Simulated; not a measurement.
# BeGe: one candidate of a structure search, part 3 of 3

Aim: relax a trial structure of BeGe and see where it ends.

DFT PBE+D3(BJ), scalar-relativistic, plane waves, PAW. The steps go on from the part before.

## Step 5: Relaxation on the finer mesh

The end of the coarse run is made exact in the group found at a tolerance of 0.06 Å and reduced to its primitive cell.

File input.yaml:

```yaml
crystal:
  lattice:
    - [3.8859978763, 0.0, 0.0]
    - [-1.9429989382, 3.36537288, 0.0]
    - [0.0, 0.0, 2.5690794122]
  atoms:
    - { symbol: Be, position: [0.6666666667, 0.3333333333, 0.0] }
    - { symbol: Ge, position: [0.0, 0.0, 0.0] }
basis:
  ecutwfc: 420
kpoints:
  mp_grid: { grid: [18, 18, 22] }
hamiltonian:
  xc: pbe
  dispersion: d3bj
scf:
  occupations: { method: gaussian, width: 0.1 }
output:
  forces: true
  stress: true
  eigenvalues: true
  write_density: true
  write_potential: true
  elf: true
  volumetric_format: npy
relax:
  adjacent_minimum: "off"
  f_tol: 0.01
  max_steps: 80
  cell: { stress_tol: 0.05 }
```

The run is started by

```console
> dft run input.yaml --threads 1 --pin off --max-ram 2048MiB --backend cpu --events-out ev --progress --plain --runs-dir out
```

Log:

```text
Warning: RAYON_NUM_THREADS=1 ignored (pool sized by the plan → 1); use --threads N
Engine: dft, x86_64-unknown-linux-gnu
Pseudopotentials: kind: paw
Pseudopotential: Be, paw, valence charge 2, recommended cutoff 420 eV (normal), Be.paw
Pseudopotential: Ge, paw, valence charge 14, recommended cutoff 420 eV (normal), Ge.paw
Functional definition: PBE
  parameter kappa = 0.804
  parameter beta = 0.06672455060314922
  exchange = pbe_x(kappa = kappa, mu = beta*pi^2/3)
  correlation = pbe_c(beta = beta)
Crystal: 2 atoms, lattice volume = 33.598 Å³
Basis set: ecut = 420 eV, 669 PW (Γ), exchange–correlation on 54×54×36 points (8 copies of the dense FFT grid, shifted against one another)
Bands: 12, of which v1, the nominal top of the filled ones, is band 8 counted from 1 (7 counted from 0)
Symmetry: 12 space group operations
Space group: P-6m2 (ITA 187), of the structure as read, at distance tolerance 3.2e-5 Å
k-points: 444 of 7128 (time reversal used)
Non-local potential: Be, projectors of the file, l = 0: 2, l = 1: 2, l = 2: 1
Non-local potential: Ge, projectors of the file, l = 0: 2, l = 1: 2, l = 2: 3, l = 3: 1
PAW form: soft (Blöchl's): semilocal exchange-correlation on the pseudo side does not see the compensation charge
PAW one-centre angular grid: Be, 110 points (default); XC on 64 Gauss nodes
PAW one-centre angular grid: Ge, 590 points (default); XC on 64 Gauss nodes
Initial density: superposition of atomic densities (neutral atoms: chi_scale 0, normalization atom), corrected by the library's trained network
Initial wavefunctions: pseudopotential atomic-orbital guess
Functional: x = pbe(κ = 0.804, μ = 0.2195149727645171), c = pbe(β = 0.06672455060314922)
SCF iter   1: F=—  HF=-4387.143067 eV  |F-HF|=—  |Δ(HF+E_count)|=         —  Δρ=3.64e-3  dr2=6.93e-3  ethr=1.77e-3  ⟨swp⟩=5.1  Hψ=31639  notcnv=0
preconditioner: auto → none  [metal: Δε(μ)=0.006 eV  Ē_g=22.143 eV  σ=0.100 eV  W_gap=0.03  n_scr=6 (ndim 8)  ℏωp=25.6 eV  f_vac=0.012  D(μ)=0.61/eV (n_scr^D=0)  sad-step TF]
SCF iter   2: F=—  HF=-4387.141888 eV  |F-HF|=—  |Δ(HF+E_count)|=   1.18e-3  Δρ=2.27e-3  dr2=2.31e-3  ethr=4.33e-5  ⟨swp⟩=1.0  Hψ=8889  notcnv=0
SCF iter   3: F=—  HF=-4387.141941 eV  |F-HF|=—  |Δ(HF+E_count)|=   5.31e-5  Δρ=1.10e-3  dr2=2.89e-4  ethr=1.45e-5  ⟨swp⟩=2.0  Hψ=8833  notcnv=0
SCF iter   4: F=—  HF=-4387.141656 eV  |F-HF|=—  |Δ(HF+E_count)|=   2.85e-4  Δρ=2.78e-4  dr2=2.57e-5  ethr=1.80e-6  ⟨swp⟩=2.0  Hψ=8680  notcnv=0
SCF iter   5: F=—  HF=-4387.141651 eV  |F-HF|=—  |Δ(HF+E_count)|=   5.15e-6  Δρ=3.89e-5  dr2=8.43e-7  ethr=1.61e-7  ⟨swp⟩=2.0  Hψ=8838  notcnv=0
SCF iter   6: F=—  HF=-4387.141651 eV  |F-HF|=—  |Δ(HF+E_count)|=   2.41e-7  Δρ=2.77e-5  dr2=2.46e-7  ethr=6.25e-10  ⟨swp⟩=9.1  Hψ=34478  notcnv=0
SCF iter   7: F=-4387.141651 eV  HF=-4387.141651 eV  |F-HF|=2.40e-8  |Δ(HF+E_count)|=   1.58e-7  Δρ=8.00e-6  dr2=1.75e-8  ethr=6.25e-10  ⟨swp⟩=7.5  Hψ=29625  notcnv=0
SCF 1 converged in 7 iterations: F = -4387.141651 eV  dr2 = 1.75e-8
relax step   1: F+E_penalty+E_count = -4387.14165109 eV  Δ(F+E_penalty+E_count) = +0.000e0 eV  max|allowed force component| = 9.252e-17 eV/Å  Δτ_max = 0.0000 Å  P = +0.109 GPa  Ω = 33.598 Å³  (7 SCF iters, dr2 threshold 1.00e-7 eV, accepted)
Crystal: 2 atoms, lattice volume = 33.587 Å³
Basis set: ecut = 420 eV, 657 PW (Γ), exchange–correlation on 54×54×36 points (8 copies of the dense FFT grid, shifted against one another)
Initial density: handed on by an earlier stage of this run
Initial wavefunctions: those handed on with the density
iter 1 solved again at ethr=6.84e-7 eV; its pass at ethr=3.10e-3 eV (dr2=1.09e-4 eV) is discarded
SCF iter   1: F=—  HF=-4387.142342 eV  |F-HF|=—  |Δ(HF+E_count)|=         —  Δρ=5.56e-4  dr2=1.32e-4  ethr=6.84e-7  ⟨swp⟩=2.0  Hψ=36039  notcnv=0
preconditioner: auto → none  [metal: Δε(μ)=0.010 eV  Ē_g=22.096 eV  σ=0.100 eV  W_gap=0.06  n_scr=6 (ndim 8)  ℏωp=25.6 eV  f_vac=0.006  D(μ)=0.59/eV (n_scr^D=0)]
SCF iter   2: F=—  HF=-4387.142293 eV  |F-HF|=—  |Δ(HF+E_count)|=   4.84e-5  Δρ=2.02e-4  dr2=1.59e-5  ethr=6.84e-7  ⟨swp⟩=2.0  Hψ=6202  notcnv=0
SCF iter   3: F=—  HF=-4387.142290 eV  |F-HF|=—  |Δ(HF+E_count)|=   3.79e-6  Δρ=4.24e-5  dr2=8.45e-7  ethr=9.93e-8  ⟨swp⟩=2.3  Hψ=7274  notcnv=0
SCF iter   4: F=-4387.142289 eV  HF=-4387.142289 eV  |F-HF|=2.70e-9  |Δ(HF+E_count)|=   3.66e-7  Δρ=1.17e-5  dr2=2.53e-8  ethr=1.25e-9  ⟨swp⟩=9.0  Hψ=37146  notcnv=0
SCF 2 converged in 4 iterations: F = -4387.142289 eV  dr2 = 2.53e-8
relax step   2: F+E_penalty+E_count = -4387.14228928 eV  Δ(F+E_penalty+E_count) = -6.382e-4 eV  max|allowed force component| = 2.637e-16 eV/Å  Δτ_max = 0.0000 Å  P = +0.065 GPa  Ω = 33.587 Å³  energy of the carried Pulay correction = +1.260e-6 eV  (4 SCF iters, dr2 threshold 2.00e-7 eV, accepted)
Crystal: 2 atoms, lattice volume = 33.611 Å³
iter 1 solved again at ethr=4.51e-8 eV; its pass at ethr=3.10e-3 eV (dr2=7.22e-6 eV) is discarded
SCF iter   1: F=—  HF=-4387.142327 eV  |F-HF|=—  |Δ(HF+E_count)|=         —  Δρ=1.40e-4  dr2=8.51e-6  ethr=4.51e-8  ⟨swp⟩=2.1  Hψ=35954  notcnv=0
preconditioner: auto → none  [metal: Δε(μ)=0.007 eV  Ē_g=22.092 eV  σ=0.100 eV  W_gap=0.04  n_scr=6 (ndim 8)  ℏωp=25.6 eV  f_vac=0.006  D(μ)=0.59/eV (n_scr^D=0)]
SCF iter   2: F=—  HF=-4387.142313 eV  |F-HF|=—  |Δ(HF+E_count)|=   1.45e-5  Δρ=5.25e-5  dr2=9.85e-7  ethr=4.51e-8  ⟨swp⟩=2.0  Hψ=6299  notcnv=0
SCF iter   3: F=—  HF=-4387.142312 eV  |F-HF|=—  |Δ(HF+E_count)|=   1.61e-7  Δρ=1.40e-5  dr2=7.16e-8  ethr=6.16e-9  ⟨swp⟩=2.6  Hψ=8608  notcnv=0
SCF iter   4: F=-4387.142312 eV  HF=-4387.142312 eV  |F-HF|=1.57e-10  |Δ(HF+E_count)|=   2.08e-8  Δρ=3.36e-6  dr2=2.52e-9  ethr=3.45e-10  ⟨swp⟩=7.5  Hψ=28164  notcnv=0
SCF 3 converged in 4 iterations: F = -4387.142312 eV  dr2 = 2.52e-9
relax step   3: F+E_penalty+E_count = -4387.14231237 eV  Δ(F+E_penalty+E_count) = -2.309e-5 eV  max|allowed force component| = 9.714e-17 eV/Å  Δτ_max = 0.0000 Å  P = +0.004 GPa  Ω = 33.611 Å³  energy of the carried Pulay correction = -2.448e-6 eV  (4 SCF iters, dr2 threshold 5.51e-8 eV, accepted)
Initial wavefunctions: pseudopotential atomic-orbital guess (no wavefunctions were taken with the density)
iter 1 solved again at ethr=3.99e-7 eV; its pass at ethr=3.10e-3 eV (dr2=6.38e-5 eV) is discarded
SCF iter   1: F=—  HF=-4387.142140 eV  |F-HF|=—  |Δ(HF+E_count)|=         —  Δρ=2.22e-4  dr2=3.43e-7  ethr=3.99e-7  ⟨swp⟩=2.1  Hψ=44159  notcnv=0
preconditioner: auto → none  [metal: Δε(μ)=0.007 eV  Ē_g=22.091 eV  σ=0.100 eV  W_gap=0.04  n_scr=6 (ndim 8)  ℏωp=25.6 eV  f_vac=0.007  D(μ)=0.59/eV (n_scr^D=0)]
SCF iter   2: F=—  HF=-4387.142268 eV  |F-HF|=—  |Δ(HF+E_count)|=   1.29e-4  Δρ=1.11e-4  dr2=8.66e-8  ethr=2.14e-9  ⟨swp⟩=2.0  Hψ=6309  notcnv=0
SCF iter   3: F=—  HF=-4387.142315 eV  |F-HF|=—  |Δ(HF+E_count)|=   4.68e-5  Δρ=4.12e-6  dr2=3.68e-9  ethr=5.41e-10  ⟨swp⟩=2.0  Hψ=6183  notcnv=0
SCF iter   4: F=—  HF=-4387.142315 eV  |F-HF|=—  |Δ(HF+E_count)|=   3.26e-8  Δρ=5.32e-7  dr2=1.21e-10  ethr=2.30e-11  ⟨swp⟩=2.0  Hψ=8867  notcnv=0
SCF iter   5: F=-4387.142315 eV  HF=-4387.142315 eV  |F-HF|=0.00e0  |Δ(HF+E_count)|=  5.46e-12  Δρ=2.27e-7  dr2=1.33e-11  ethr=1.00e-12  ⟨swp⟩=5.4  Hψ=20561  notcnv=0
SCF 4 converged in 5 iterations: F = -4387.142315 eV  dr2 = 1.33e-11
relax step   4: F+E_penalty+E_count = -4387.14231494 eV  Δ(F+E_penalty+E_count) = -2.570e-6 eV  max|allowed force component| = 9.714e-17 eV/Å  Δτ_max = 0.0000 Å  P = +0.004 GPa  Ω = 33.611 Å³  stress off target by 4.73e-3 GPa  SCF on the basis re-selected at this cell (its energy is not comparable with the rows above)  (5 SCF iters)
basis re-selected at this cell: Δ(F+E_penalty+E_count) = -2.570e-6 eV, ΔP = +0.001 GPa vs the last step (what re-selecting the basis moved, of the pressure what is left beyond the Pulay correction that the steps carried, after the strain that the cell walked since its last selection, with what the two solves' SCF thresholds leave and, on support functions, any second-order correction that the steps lacked; it is no measure of the basis error at this ecutwfc). This SCF's stress stands 4.73e-3 GPa from its target on what of the cell is left free (relax.cell.stress_tol is 5.00e-2 GPa) and its largest allowed force component is 9.71e-17 eV/Å (relax.f_tol is 1.00e-2 eV/Å): within both
SCF converged after 5 iterations
Free energy (F): -4387.142315 eV
Harris-Foulkes:  -4387.142315 eV  (|F-HF|=0.00e0)
Internal energy: -4387.139381 eV  (E = F + TS)
E sigma→0 (E₀):  -4387.140848 eV
Entropy (-TS):   -0.002934 eV (-1.467 meV/atom)
Fermi energy:    6.796291 eV
--- Per-component energies (eV) ---
  E_band       = -157.962214
  E_kinetic    = 129.295140
  E_local      = -2603.125929  (includes V_loc(G=0)·N_el)
  E_nonlocal   = 422.554877
  E_hartree    = 1144.652110
  E_xc         = -94.189195
  E_vxc        = -83.872911  (∫ρ·V_xc dr)
  E_paw        = -2078.166854  (= ΣΔE_a)
  E_vpaw       = -312.117920  (= ΣTr[D̂ρ^β])
  E_aug_tail   = 0.000328  (compensation charges beyond the density's cutoff)
  E_ewald      = -1307.621327
  E_disp       = -0.538531  (pairwise vdW)
  E_smearing   = -0.002934  (= −TS)
  E_closure    = 0.000000  (closes the sum)
  Σ components = -4387.142315   (vs F -4387.142315, Δ=0.00e0)
--- Forces (eV/Å), atoms counted from 1 ---
  atom   1  Be    -0.00000000     0.00000000     0.00000000
  atom   2  Ge     0.00000000    -0.00000000    -0.00000000
  max |Σ_I F_I| component: 1.06e-16 eV/Å
--- Stress (GPa, compression-positive) ---
        0.004731      -0.000000       0.000000
       -0.000000       0.004731      -0.000000
        0.000000      -0.000000       0.004021
  P = ⅓ Tr σ = 0.0045 GPa (0.045 kbar)
--- Band table (eV; the first three rows and the last of 444) ---
  k-point 0: bands = ["-17.4446", "-17.1560", "-17.1560", "-17.1425", "-17.1425", "-4.4872", "6.1805", "6.1805", "8.9232", "10.8312", "10.8312", "15.2917"]
  k-point 1: bands = ["-17.4379", "-17.1557", "-17.1557", "-17.1451", "-17.1451", "-4.4422", "6.2231", "6.2231", "8.9469", "10.8738", "10.8738", "14.6549"]
  k-point 2: bands = ["-17.4182", "-17.1548", "-17.1548", "-17.1525", "-17.1525", "-4.3070", "6.3502", "6.3502", "9.0165", "11.0015", "11.0015", "13.3962"]
  k-point 443: bands = ["-17.2733", "-17.2722", "-17.1327", "-17.1319", "-17.1081", "1.7769", "3.9639", "6.0676", "6.1589", "6.4918", "11.5789", "16.7379"]
--- Relaxed structure (3 steps of the walk, 3 accepted, 1 SCFs on fresh bases) ---
  F+E_penalty+E_count = -4387.14231494 eV   max|allowed force component| = 9.714e-17 eV/Å   (the final SCF, on the basis selected at the relaxed cell)
  cell:  # Å, volume = 33.6109 Å³
    - [3.8955192882133356, 2.8938345497374122e-11, -1.473671262003301e-19]
    - [-1.9477596441317289, 3.3736186645105537, 7.368356310111044e-20]
    - [-9.742615976743255e-20, -2.0444931428721634e-33, 2.5575194725715122]
  atoms:
    - { symbol: Be, position: [0.6666666666666666, 0.3333333333333334, 3.069450848867157e-34] }
    - { symbol: Ge, position: [-3.700743415524895e-17, 6.438131121710679e-34, -2.998630459208716e-34] }
```

It took 3.7 min on 1 thread of AMD EPYC, shared host; peak memory 0.6 GiB.

Relaxation path:

```csv
step,energy from step 1 (eV/cell),largest force component (eV/Å),pressure (GPa),volume (Å³)
1,0.0000,0.0000,0.11,33.60
2,-0.0006,0.0000,0.06,33.59
3,-0.0007,0.0000,0.00,33.61
4,-0.0007,0.0000,0.00,33.61
```

Step 1 is the start. Step 4 repeats the geometry before it on a plane-wave basis chosen anew for that cell, so its energy need not be comparable with the rows above.

|  | before | after | change |
| --- | --- | --- | --- |
| a (Å) | 3.886 | 3.896 | +0.2 % |
| b (Å) | 3.886 | 3.896 | +0.2 % |
| c (Å) | 2.569 | 2.558 | -0.4 % |
| volume (Å³/atom) | 16.80 | 16.81 | 0.0 % |
| shortest distance (Å) | 2.244 | 2.249 | +0.2 % |
| space group (0.01 Å) | P-6m2 | P-6m2 | same |

The run keeps the 12 symmetry operations of the start, so it could not have lowered the symmetry.

Density in a lattice plane of the grid's cell (edges 3.90 and 3.90 Å, at 0.000 of the third edge), which holds Be and Ge.

Ten even steps from ' ' (0.04 e/Å³) to '@' (56.53 e/Å³):
```
**--..                                    ..--**
..                                        ..::::
                                                
                                                
                                                
                                                
                                                
                                                
                                                
                                                
                                                
                                                
                                                
                                                
                                                
                                                
                                                
..::::..                                        
****--..                                    ..--
@@##--..                                  ..--##
```
Columns run along the first of these edges and rows up along the second, over one cell in 24 and 20 even steps from the bottom left corner. Atoms in the plane (fractional): Be at (0.67, 0.33), Ge at (1.00, 0.00).

ELF in the same plane.

Ten even steps from ' ' (0.00) to '@' (0.87):
```
    ..::==++**##**++========********++==::      
  ..::====++****++----::--==++**++++==--::..    
::--====++++++==--::..::::--++++++++====::::....
==++++++++++--::........::--==++++++++==========
++****++==--::..      ..::--==++****++++++++++++
####**++--::..        ..::--++**################
%%**++--::..          ..::==++##%%%%@@@@@@@@@@%%
**++--::....        ..::--==**##%%@@@@@@@@@@@@%%
++==--::............::::==++**##%%@@@@@@@@%%##**
====--::::::::::::::--====++++++++++++++++++++++
++++======----======++++++==--::........::--==++
******++++++++++********++--..          ::==****
%%##**++++++**####%%%%##++::          ..==**%%%%
##**++++++++**##%%@@@@%%++..        ..++##@@@@%%
**++======++++##%%@@@@%%++..      ::++%%@@@@%%##
====----====++##%%@@@@%%++::....--**@@@@@@%%**++
::....::--==++##%%@@@@%%++----==**@@@@@@%%**++--
      ..::==++##%%@@%%##++==++**%%@@@@##**==--..
        ::==++##%%%%##**++++**##%%%%##**==::..  
--    ..--==++######**++==++**######**==--..    
```
Columns run along the first of these edges and rows up along the second, over one cell in 24 and 20 even steps from the bottom left corner. Atoms in the plane (fractional): Be at (0.67, 0.33), Ge at (1.00, 0.00).

Both are smooth fields of the valence electrons: close to the nuclei they are not physical.

Maxima of ELF outside the ion cores: 0.87 on the Be–Ge line, 0.9 Å from Be.

## Step 6: What came out

This closing draws on all 3 parts. Changes of volume or cell count from the first structure of part 1.

| quantity | value |
| --- | --- |
| symmetry at the end (tolerance 0.05 Å) | space group P-6m2 (No. 187) |
| conventional cell | a = 3.896 Å, b = 3.896 Å, c = 2.558 Å, α = 90.00°, β = 90.00°, γ = 120.00° |
| volume | 16.81 Å³/atom |
| energy over the elements | +0.63 eV/atom |
| gap on the mesh | none (metal) |

In words: The space group P-6m2 (No. 187) is kept, and the volume per atom shrinks by 34.8 % from the first guess. The formation energy is positive, so the separate elements lie lower. No finished test with a distortion of lower symmetry is shown, so the end may be a saddle point.
